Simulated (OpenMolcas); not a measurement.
# Mo²⁺ among point charges: CASSCF and CASPT2 levels and susceptibility, part 2 of 2

Aim: the splitting of the states of Mo²⁺ in the field of 4 point charges, its lowest levels with spin-orbit coupling and its magnetic susceptibility.

OpenMolcas 26.06; ANO-RCC-VDZP, DKH2, active space 4 electrons in 5 orbitals (4d), orbitals: per spin and parity. Surroundings: 4 point charges of -1.5 e arranged as a tetrahedron (Td), 2.12 Å from the ion.

### Step 7. CASPT2: IPEA 0.25, imaginary shift 0.1 (closed shells correlated: 4s 4p)

a.inp reads:

```
>>> COPY JOB001 $Project.JobIph
&CASPT2
Multistate=5 1 2 3 4 5
NoMult
Frozen=14
IPEA=0.25
Imaginary=0.1
MaxIter=60
WThr=0.0 0.3 0.05
PrWF=0.5
NoMix
>>> COPY JOB002 $Project.JobIph
&CASPT2
Multistate=45 1 2 3 4 5 6 7 8 9 10 11 12 13 14 15 16 17 18 19 20 21 22
23 24 25 26 27 28 29 30 31 32 33 34 35 36 37 38 39 40 41 42 43 44 45
NoMult
Frozen=14
IPEA=0.25
Imaginary=0.1
MaxIter=60
WThr=0.0 0.3 0.05
PrWF=0.5
NoMix
>>> COPY JOB003 $Project.JobIph
&CASPT2
Multistate=50 1 2 3 4 5 6 7 8 9 10 11 12 13 14 15 16 17 18 19 20 21 22
23 24 25 26 27 28 29 30 31 32 33 34 35 36 37 38 39 40 41 42 43 44 45 46
47 48 49 50
NoMult
Frozen=14
IPEA=0.25
Imaginary=0.1
MaxIter=60
WThr=0.0 0.3 0.05
PrWF=0.5
NoMix
```

Log:

```text
Orbital specifications:
      -----------------------

      Symmetry species                           1
                                                 a
      Frozen orbitals                           14
      Inactive orbitals                          4
      Active orbitals                            5
      Secondary orbitals                        20
      Deleted orbitals                           0
      Number of basis functions                 43
Type of calculation                        SS-CASPT2
      Fock operator                              state-specific
      IPEA shift                                 0.25
      Real shift                                 0.00
      Imaginary shift                            0.10
      The input orbitals will be transformed to quasi-canonical
Reference energy:       -4047.9427414816
      E2 (Non-variational):      -0.2411301357
      Shift correction:          -0.0002028747
      E2 (Variational):          -0.2413330104
      Total energy:           -4048.1840744920
      Residual norm:              0.0000006777
      Reference weight:           0.94168
      Contributions to the CASPT2 correlation energy
      Active & Virtual Only:         -0.0356732990
      One Inactive Excited:          -0.1120802152
      Two Inactive Excited:          -0.0933766215
Reference energy:       -4047.9427414816
      E2 (Non-variational):      -0.2411470121
      Shift correction:          -0.0002096654
      E2 (Variational):          -0.2413566775
      Total energy:           -4048.1840981591
      Residual norm:              0.0000007410
      Reference weight:           0.94158
      Contributions to the CASPT2 correlation energy
      Active & Virtual Only:         -0.0356894167
      One Inactive Excited:          -0.1120847795
      Two Inactive Excited:          -0.0933728159
::    CASPT2 Root  1     Total energy:  -4048.18407449
::    CASPT2 Root  2     Total energy:  -4048.18409816
::    CASPT2 Root  3     Total energy:  -4048.18413190
::    CASPT2 Root  4     Total energy:  -4048.16985877
::    CASPT2 Root  5     Total energy:  -4048.16982211
Orbital specifications:
      -----------------------

      Symmetry species                           1
                                                 a
      Frozen orbitals                           14
      Inactive orbitals                          4
      Active orbitals                            5
      Secondary orbitals                        20
      Deleted orbitals                           0
      Number of basis functions                 43
Type of calculation                        SS-CASPT2
      Fock operator                              state-specific
      IPEA shift                                 0.25
      Real shift                                 0.00
      Imaginary shift                            0.10
      The input orbitals will be transformed to quasi-canonical
Reference energy:       -4047.8839452817
      E2 (Non-variational):      -0.2429916992
      Shift correction:          -0.0002623166
      E2 (Variational):          -0.2432540157
      Total energy:           -4048.1271992974
      Residual norm:              0.0000002537
      Reference weight:           0.94054
      Contributions to the CASPT2 correlation energy
      Active & Virtual Only:         -0.0378707635
      One Inactive Excited:          -0.1117251547
      Two Inactive Excited:          -0.0933957810
Reference energy:       -4047.8839452816
      E2 (Non-variational):      -0.2443082884
      Shift correction:          -0.0003395737
      E2 (Variational):          -0.2446478622
      Total energy:           -4048.1285931438
      Residual norm:              0.0000004319
      Reference weight:           0.93890
      Contributions to the CASPT2 correlation energy
      Active & Virtual Only:         -0.0386611376
      One Inactive Excited:          -0.1120672052
      Two Inactive Excited:          -0.0935799456
::    CASPT2 Root  1     Total energy:  -4048.12719930
::    CASPT2 Root  2     Total energy:  -4048.12859314
::    CASPT2 Root  3     Total energy:  -4048.12867860
::    CASPT2 Root  4     Total energy:  -4048.12489544
::    CASPT2 Root  5     Total energy:  -4048.12502364
::    CASPT2 Root  6     Total energy:  -4048.12476373
::    CASPT2 Root  7     Total energy:  -4048.12150032
::    CASPT2 Root  8     Total energy:  -4048.12132479
::    CASPT2 Root  9     Total energy:  -4048.11958545
::    CASPT2 Root 10     Total energy:  -4048.11831912
::    CASPT2 Root 11     Total energy:  -4048.11803762
::    CASPT2 Root 12     Total energy:  -4048.11648527
::    CASPT2 Root 13     Total energy:  -4048.11652646
::    CASPT2 Root 14     Total energy:  -4048.11649557
::    CASPT2 Root 15     Total energy:  -4048.11825903
::    CASPT2 Root 16     Total energy:  -4048.11814143
::    CASPT2 Root 17     Total energy:  -4048.11831699
::    CASPT2 Root 18     Total energy:  -4048.11045477
::    CASPT2 Root 19     Total energy:  -4048.10987050
::    CASPT2 Root 20     Total energy:  -4048.10999887
::    CASPT2 Root 21     Total energy:  -4048.11138753
::    CASPT2 Root 22     Total energy:  -4048.11135297
::    CASPT2 Root 23     Total energy:  -4048.11133307
::    CASPT2 Root 24     Total energy:  -4048.10538887
::    CASPT2 Root 25     Total energy:  -4048.10569907
::    CASPT2 Root 26     Total energy:  -4048.10920531
::    CASPT2 Root 27     Total energy:  -4048.09686921
::    CASPT2 Root 28     Total energy:  -4048.09686967
::    CASPT2 Root 29     Total energy:  -4048.09668747
::    CASPT2 Root 30     Total energy:  -4048.09910358
Orbital specifications:
      -----------------------

      Symmetry species                           1
                                                 a
      Frozen orbitals                           14
      Inactive orbitals                          4
      Active orbitals                            5
      Secondary orbitals                        20
      Deleted orbitals                           0
      Number of basis functions                 43
Type of calculation                        SS-CASPT2
      Fock operator                              state-specific
      IPEA shift                                 0.25
      Real shift                                 0.00
      Imaginary shift                            0.10
      The input orbitals will be transformed to quasi-canonical
Reference energy:       -4047.8643061180
      E2 (Non-variational):      -0.2416841707
      Shift correction:          -0.0001633462
      E2 (Variational):          -0.2418475169
      Total energy:           -4048.1061536349
      Residual norm:              0.0000002932
      Reference weight:           0.94427
      Contributions to the CASPT2 correlation energy
      Active & Virtual Only:         -0.0370703683
      One Inactive Excited:          -0.1116202685
      Two Inactive Excited:          -0.0929935339
Reference energy:       -4047.8550250299
      E2 (Non-variational):      -0.2441672686
      Shift correction:          -0.0001889430
      E2 (Variational):          -0.2443562116
      Total energy:           -4048.0993812415
      Residual norm:              0.0000005293
      Reference weight:           0.94208
      Contributions to the CASPT2 correlation energy
      Active & Virtual Only:         -0.0360445298
      One Inactive Excited:          -0.1162214816
      Two Inactive Excited:          -0.0919012572
::    CASPT2 Root  1     Total energy:  -4048.10615363
::    CASPT2 Root  2     Total energy:  -4048.09938124
::    CASPT2 Root  3     Total energy:  -4048.10107050
::    CASPT2 Root  4     Total energy:  -4048.10107164
::    CASPT2 Root  5     Total energy:  -4048.09451148
::    CASPT2 Root  6     Total energy:  -4048.09451743
::    CASPT2 Root  7     Total energy:  -4048.09523249
::    CASPT2 Root  8     Total energy:  -4048.09252745
::    CASPT2 Root  9     Total energy:  -4048.09292541
::    CASPT2 Root 10     Total energy:  -4048.09177396
::    CASPT2 Root 11     Total energy:  -4048.08622474
::    CASPT2 Root 12     Total energy:  -4048.08630861
::    CASPT2 Root 13     Total energy:  -4048.08621134
::    CASPT2 Root 14     Total energy:  -4048.08604049
::    CASPT2 Root 15     Total energy:  -4048.08860540
::    CASPT2 Root 16     Total energy:  -4048.08759923
::    CASPT2 Root 17     Total energy:  -4048.08761205
::    CASPT2 Root 18     Total energy:  -4048.07883591
::    CASPT2 Root 19     Total energy:  -4048.07850088
::    CASPT2 Root 20     Total energy:  -4048.08112657
::    CASPT2 Root 21     Total energy:  -4048.08031804
::    CASPT2 Root 22     Total energy:  -4048.08048665
::    CASPT2 Root 23     Total energy:  -4048.08145004
::    CASPT2 Root 24     Total energy:  -4048.08125739
::    CASPT2 Root 25     Total energy:  -4048.08130325
::    CASPT2 Root 26     Total energy:  -4048.07420332
::    CASPT2 Root 27     Total energy:  -4048.06868830
::    CASPT2 Root 28     Total energy:  -4048.06909419
::    CASPT2 Root 29     Total energy:  -4048.06104351
::    CASPT2 Root 30     Total energy:  -4048.05762251
```

Time for this run: 8.4 s (1 thread of Arm Neoverse V2, shared host).

SS-CASPT2: lowest energy less the reference's lowest, -0.2414 hartree; reference weights 0.908 to 0.944.

Spin-free states, with their symmetry labels:

```csv
state,degeneracy,E (cm-1),free-ion L (%)
5T2,3,0,D (100)
5E,2,3130,D (100)
3T1,3,12278,H (67)
3T2,3,12994,H (84)
3T1,3,13892,H (67)
3T1,3,14455,P (62)
3E,2,14468,H (71)
3T2,3,14836,G (69)
3T2,3,15965,F (69)
3T1,3,16240,G (39)
3A2,1,16438,F (100)
1A1,1,17108,I (50)
3E,2,17241,G (70)
1T1,3,18347,I (70)
3A1,1,18655,G (100)
3T1,3,19159,G (53)
3T2,3,19525,D (96)
1T2,3,19610,I (96)
1E,2,20055,G (61)
1A1,1,20264,I (46)
1T1,3,21105,G (70)
1T2,3,21476,I (80)
1A2,1,21522,I (95)
3E,2,21624,D (94)
```

With spin-orbit coupling:

```
E (cm-1)  Degeneracy  Label  2S+1
       0           1     A1     5
     140           3     T1     5
     270           3     T2     5
     630           2      E     5
     720           3     T1     5
    1030           3     T2     5
    3740           1     A2     5
    3780           3     T2     5
    3820           2      E     5
    3840           3     T1     5
    3870           1     A1     5
   11790           1     A1     3
   12610           3     T1     3
   12730           2      E     3
   12970           3     T2     3
   13300           3     T1     3
   13600           1     A2     3
   13610           3     T2     3
   13690           2      E     3
   14020           1     A1     3
   14150           3     T1     3
   14190           3     T2     3
   14260           2      E     3
   14620           3     T1     3
```

Powder χT (cm³ K/mol): 0.03 at 2 K, 0.07 at 5 K, 0.14 at 10 K, 0.27 at 20 K, 0.67 at 50 K, 1.12 at 100 K, 1.36 at 150 K, 1.52 at 200 K, 1.66 at 250 K, 1.77 at 300 K.

### Step 8. The methods side by side

A. CASSCF
B. SS-CASPT2, IPEA 0.25, imaginary shift 0.1 (closed shells correlated: 4s 4p)

```csv
method,ground state,first state of that spin (cm-1),first gap with spin-orbit (cm-1),χT at 300 K
A,5T2,5E 2914,132.0,1.76
B,5T2,5E 3130,135.5,1.77
```

### Step 9. Summary of results

The summary covers parts 1 to 2.

```
                                            quantity                                                                        value
                                              method  SS-CASPT2, IPEA 0.25, imaginary shift 0.1 (closed shells correlated: 4s 4p)
                              spin-free ground state                                              5T2, 3-fold in its orbital part
first state of the same spin within the active space                                                              5E at 3130 cm⁻¹
                                        lowest level                                                                    1-fold A1
                                          next level                                                                   135.5 cm⁻¹
                                         χT at 300 K                                                               1.77 cm³ K/mol
                           effective moment at 300 K                                                                      3.76 μB
```

Cost by method:

```csv
method,time of its own steps,time with the reference
A. CASSCF,21 s,21 s
"B. SS-CASPT2, IPEA 0.25, imaginary shift 0.1, +4s 4p",8.4 s,29 s
```

Times are of one thread on a shared host.

The spin-free ground state (5T2) comes to 100 % from free-ion D terms and keeps the highest spin of the shell. χT at 300 K is 1.77, against 3.01 cm³ K/mol for the spin alone, so spin-orbit coupling lowers it. An active space of the d shell alone favours high spin; real ions in strong fields can be low spin. CASPT2 does not keep the components of a term degenerate, and the means are used. The field of point charges can differ much from that of real complexes. This is an electrostatic model: the charges have no orbitals.
